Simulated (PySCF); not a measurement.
# BF3: NMR shieldings, part 1 of 2

Aim: compute the NMR shieldings of BF3 (`FB(F)F`).

Programs: PySCF 2.14.0, with routines of our own; each step states its level. All values are computed. Atoms count from 0.

**What is known from experiment.**

Boron trifluoride is a planar molecule of $D_{3h}$ symmetry. A compiled B–F distance, obtained from electron diffraction and infrared data, is $1.313$ Å [8].

Compiled vibrational fundamentals for the isotopologue $^{10}$BF$_3$ are $888\ \mathrm{cm^{-1}}$ for $\nu_1$ ($A_1'$), $718\ \mathrm{cm^{-1}}$ for $\nu_2$ ($A_2''$), $1505\ \mathrm{cm^{-1}}$ for $\nu_3$ ($E'$) and $482\ \mathrm{cm^{-1}}$ for $\nu_4$ ($E'$) [6]. In absolute terms the boron mass matters most for $\nu_3$, which lies some $50\ \mathrm{cm^{-1}}$ lower in the more abundant $^{11}$BF$_3$, whereas $\nu_1$ leaves the boron atom at rest and is almost unaffected. Compared with a static calculation, vibrational averaging lengthens the bond by a few thousandths of an ångström, and anharmonicity places the fundamentals about 1–2 % below the harmonic wavenumbers.

The compiled enthalpy of formation of the gas from the elements is $-271.082\ \mathrm{kcal\,mol^{-1}}$ at 0 K [1] and $-1135.95 \pm 0.8\ \mathrm{kJ\,mol^{-1}}$ at 298.15 K [2]. The standard molar entropy of the gas at 298.15 K is given as $254.12\ \mathrm{J\,mol^{-1}\,K^{-1}}$ [5].

Compiled ionisation energies from ultraviolet photoelectron spectroscopy cover four bands. The first, assigned to $1a_2'$, has an adiabatic energy of $15.57 \pm 0.02$ eV and a vertical energy of $15.95 \pm 0.02$ eV [4]. In the same order, the values are $16.30 \pm 0.01$ and $16.67 \pm 0.01$ eV for $1e''$, $16.92 \pm 0.01$ and $17.14 \pm 0.01$ eV for $3e'$, and $18.98 \pm 0.01$ and $19.13 \pm 0.02$ eV for $1a_2''$ [4]. The assignment of the first three bands is disputed: another study gives them to $3e'$, $1a_2'$ and $1e''$, in that order [4]. The gap between adiabatic and vertical energies narrows from $0.38$ eV in the first band to $0.15$ eV in the last.

Vacuum-ultraviolet absorption was measured with synchrotron radiation on gas enriched in $^{10}$B, at pressures up to 101 kPa; the uncertainty of $\pm 0.25$ nm on each peak reflects the spectrometer resolution [3]. The absorption in this range is very weak. Peaks occur at $137.88$, $139.41$ and $140.76$ nm in one band, and at $154.56$, $157.37$ and $159.95$ nm in a second [3]. A third band has peaks at $193.97$, $195.59$, $197.04$, $198.62$, $200.16$, $201.70$ and $203.37$ nm, tentatively read as a vibrational series of a transition that changes the molecular symmetry [3]. Neighbouring peaks in this band are about $0.05$ eV apart; if the reading is right, they mark vibronic levels, and no single one gives the vertical excitation energy. At shorter wavelengths, earlier work quoted in the same paper found its longest-wavelength distinctive feature at 95 nm, with a peak cross section of 45 Mb [3].

The compiled average dipole polarizability of the ground state is $3.31 \times 10^{-24}\ \mathrm{cm^3}$ [7]. This is well above the usual electronic polarizability, about $2.4 \times 10^{-24}\ \mathrm{cm^3}$, and is unsuited to comparison with a purely electronic result.

Compiled nuclear magnetic resonance data give a $^{19}$F shift of $-131$ ppm relative to CFCl$_3$, a $^{11}$B shift of $10$ ppm relative to Et$_2$O·BF$_3$, and a one-bond $^{11}$B–$^{19}$F coupling of $15$ Hz [9].

Sources

[1] a printed reference work, on thermochemical data of barium, beryllium, bismuth, boron compounds
[2] a printed reference work, on standard thermochemical values of elements and compounds
[3] "High-resolution, vacuum-ultraviolet absorption spectrum of boron trifluoride" (2014, arXiv:1410.4737)
[4] a printed reference work, on ultraviolet photoelectron ionization energies of small molecules
[5] a printed reference work, on thermodynamic functions of common elements and compounds
[6] a printed reference work, on vibrational frequencies of planar XY3 molecules and ions
[7] a printed reference work, on average electric dipole polarizabilities of molecules
[8] a printed reference work, on gas-phase structures of small inorganic molecules
[9] a printed reference work, on NMR chemical shifts and coupling constants of heteronuclei

The runs below aren't set against these values.

## (1) The system as given

4 atoms, charge 0, multiplicity 1; geometry from: GFN2-xTB.

## (2) NMR shieldings: PBE0/x2c-SVPall-2c, spin–orbit

What the job is given:

```
{"job": {"xc": "PBE0", "basis": "x2c-SVPall-2c", "rel": "so", "kind": "hnmr"}, "charge": 0, "multiplicity": 1}
F     -1.105591    -0.560885     0.700206
B      0.002599     0.001294     0.316704
F      1.144974    -0.474101     0.716906
F     -0.031747     1.038466    -0.467115
```

Level: PBE0/x2c-SVPall-2c GIAO NMR shielding, X2C with spin-orbit coupling, screened-nuclear two-electron part, Gaussian nuclei, gas phase.

Started as:

```bash
OMP_NUM_THREADS=1 python heavy_run.py task.json out
```

This one command runs all jobs of the session in turn.

Output:

```text
spin-free SCF
coarse grid: 4344 points
cycle   1  E = -324.1413273764  dE =  4.868e-01  |g| = 7.297e-01  |ddm| = 2.303e+00
cycle   2  E = -324.0865369463  dE =  5.479e-02  |g| = 9.551e-01  |ddm| = 1.000e+00
cycle   3  E = -324.2283481199  dE = -1.418e-01  |g| = 1.128e-02  |ddm| = 5.627e-01
cycle   4  E = -324.2283665986  dE = -1.848e-05  |g| = 3.146e-03  |ddm| = 9.959e-03
cycle   5  E = -324.2283682110  dE = -1.612e-06  |g| = 3.955e-04  |ddm| = 2.964e-03
final grid: 46024 points
cycle   6  E = -324.2727533861  dE = -4.829e-05  |g| = 1.096e-03  |ddm| = 1.439e-02
cycle   7  E = -324.2727535394  dE = -1.533e-07  |g| = 6.968e-04  |ddm| = 1.487e-03
cycle   8  E = -324.2727536044  dE = -6.502e-08  |g| = 3.458e-04  |ddm| = 6.888e-04
cycle   9  E = -324.2727536224  dE = -1.802e-08  |g| = 5.170e-05  |ddm| = 1.931e-04
cycle  10  E = -324.2727536228  dE = -4.041e-10  |g| = 1.866e-05  |ddm| = 4.927e-05
converged SCF energy = -324.2727536228
two-component SCF
cycle   1  E = -324.2727491927  dE = -3.243e+02  |FDS-SDF| = 6.031e-03
cycle   2  E = -324.2727629595  dE = -1.377e-05  |FDS-SDF| = 1.080e-03
cycle   3  E = -324.2727635854  dE = -6.259e-07  |FDS-SDF| = 9.655e-05
cycle   4  E = -324.2727635920  dE = -6.597e-09  |FDS-SDF| = 6.507e-05
converged, E = -324.2727635920

Field gradients (au) and densities at the nuclei (bohr^-3)
atom        Vxx        Vyy        Vzz        centre      nuclear mean
  0 F     -0.2160    -1.0967     1.3127        416.840        416.839
  1 B     -0.1289    -0.1289     0.2578         63.626         63.626
  2 F     -0.2162    -1.0965     1.3127        416.840        416.839
  3 F     -0.2164    -1.0966     1.3130        416.840        416.839

Core orbital energies (eV)
atom   shell        mean    spread

Shielding tensors (ppm)
atom      isotropic    diamagn.    paramagn.     s11        s22        s33       span
  0 F       320.69      458.63     -137.93     198.04     371.55     392.49     194.46
  1 B       102.96      207.31     -104.36      94.43     107.22     107.23      12.80
  2 F       320.71      458.61     -137.91     198.06     371.57     392.50     194.44
  3 F       320.73      459.02     -138.29     198.09     371.59     392.52     194.42
```

It took 4.3 s on 1 thread of Arm Neoverse V1, shared host; peak memory 0.39 GiB.

In short:

```
                       quantity      value
energy from spin-orbit coupling  0.0000 Eh
```

The fields below are evaluated on a grid from the run's orbitals.

Frontier orbitals at PBE0/x2c-SVPall-2c, with the share of their density that lies nearest to each atom:

```
orbital  energy (eV)                              lies on
   HOMO       -11.97           F0, F2, F3 about 33 % each
   LUMO         1.13  B1 57 %; F0, F2, F3 about 14 % each
```

ELF in a plane through or near 4 of the atoms.

Ten even steps from ' ' (0.00) to '@' (0.87):
```
                                                        
                                                        
                                                        
                                                        
                ..::------..                            
              ::==##%%%%##==::      ::::..              
            ::==##@@@@@@%%++::    --++++--..            
          ..==##@@%%--**@@++--..==##@@@@##==..          
          ..==##@@@@##%%@@==::--%%@@##%%@@**--          
            ::--==****++::%%%%::@@####%%@@##--..        
                  ..::::..@@%%..##@@@@@@@@##--..        
                  ::++##%%##**--::--++##**==::          
              ..==##@@%%--##@@##::    ......            
              ::++%%@@%%--%%@@%%++..                    
              ..==**%%@@@@@@@@%%++..                    
                ..::--++****++==::                      
                        ......                          
                                                        
                                                        
                                                        
```
The map spans 7.7 Å across and 7.7 Å up, centred on the molecule. Atoms in the plane (x, y in Å): F0 (-0.4, -1.2), B1 (0.0, 0.0), F2 (-0.9, 0.9), F3 (1.3, 0.3).

log10 of the density (e/Å³) in the same plane.

Ten even steps from ' ' (-4.0) to '@' (2.0):
```
                                                        
                                                        
                                                        
              ....::::::::....                          
          ..::----========----::::........              
        ..::--==++++****++====------------::..          
        ..--==++****####**++++============--::..        
        ::--==++##%%@@%%##**++++++******++====::..      
        ::--==++**##%%####******####%%####++==--::      
        ..::--==++******##@@@@####%%@@%%##**==--::      
        ..::--====++++****%%@@****######**++==--::      
          ..::--==++****####****++++++++++==--::..      
          ..::--==++##%%%%%%##**++======----::..        
          ..::--==++##%%%%%%##**++==--::::..            
            ::--==++**######**++++==--....              
            ..::--====++++++++==----::                  
                ..::------------::..                    
                    ............                        
                                                        
                                                        
```
The map spans 7.7 Å across and 7.7 Å up, centred on the molecule. Atoms in the plane (x, y in Å): F0 (-0.4, -1.2), B1 (0.0, 0.0), F2 (-0.9, 0.9), F3 (1.3, 0.3).

On the surface of density 0.002 e/bohr³ the electrostatic potential runs, from the 1st to the 99th percentile, from -0.39 V near F3 to 2.53 V near B1.

## (3) NMR shieldings: PBE0/x2c-SVPall-2c, spin-free

What the job is given:

```
{"job": {"xc": "PBE0", "basis": "x2c-SVPall-2c", "rel": "sf", "kind": "hnmr"}, "charge": 0, "multiplicity": 1}
F     -1.105591    -0.560885     0.700206
B      0.002599     0.001294     0.316704
F      1.144974    -0.474101     0.716906
F     -0.031747     1.038466    -0.467115
```

Method: PBE0/x2c-SVPall-2c GIAO NMR shielding, spin-free X2C, Gaussian nuclei, gas phase.

Output:

```text
spin-free SCF
coarse grid: 4344 points
cycle   1  E = -324.1413273764  dE =  4.868e-01  |g| = 7.297e-01  |ddm| = 2.303e+00
cycle   2  E = -324.0865369463  dE =  5.479e-02  |g| = 9.551e-01  |ddm| = 1.000e+00
cycle   3  E = -324.2283481199  dE = -1.418e-01  |g| = 1.128e-02  |ddm| = 5.627e-01
cycle   4  E = -324.2283665986  dE = -1.848e-05  |g| = 3.146e-03  |ddm| = 9.959e-03
cycle   5  E = -324.2283682110  dE = -1.612e-06  |g| = 3.955e-04  |ddm| = 2.964e-03
final grid: 46024 points
cycle   6  E = -324.2727533861  dE = -4.829e-05  |g| = 1.096e-03  |ddm| = 1.439e-02
cycle   7  E = -324.2727535394  dE = -1.533e-07  |g| = 6.968e-04  |ddm| = 1.487e-03
cycle   8  E = -324.2727536044  dE = -6.502e-08  |g| = 3.458e-04  |ddm| = 6.888e-04
cycle   9  E = -324.2727536224  dE = -1.802e-08  |g| = 5.170e-05  |ddm| = 1.931e-04
cycle  10  E = -324.2727536228  dE = -4.041e-10  |g| = 1.866e-05  |ddm| = 4.927e-05
converged SCF energy = -324.2727536228
check of the scalar solution
cycle   1  E = -324.2727536228  dE = -3.243e+02  |FDS-SDF| = 1.866e-05
cycle   2  E = -324.2727536228  dE =  2.723e-11  |FDS-SDF| = 2.285e-05
converged, E = -324.2727536228

Field gradients (au) and densities at the nuclei (bohr^-3)
atom        Vxx        Vyy        Vzz        centre      nuclear mean
  0 F     -0.2160    -1.0967     1.3127        416.840        416.839
  1 B     -0.1289    -0.1289     0.2578         63.626         63.626
  2 F     -0.2162    -1.0965     1.3128        416.840        416.839
  3 F     -0.2164    -1.0966     1.3130        416.840        416.839

Core orbital energies (eV)
atom   shell        mean    spread

Shielding tensors (ppm)
atom      isotropic    diamagn.    paramagn.     s11        s22        s33       span
  0 F       320.78      460.32     -139.54     197.75     371.89     392.69     194.95
  1 B       102.40      207.59     -105.19      93.33     106.93     106.94      13.61
  2 F       320.79      460.30     -139.51     197.77     371.91     392.70     194.93
  3 F       320.81      460.71     -139.89     197.80     371.93     392.71     194.91
```

It took 1.6 s on 1 thread of Arm Neoverse V1, shared host; peak memory 0.39 GiB.

(Continued in part 2 of 2.)
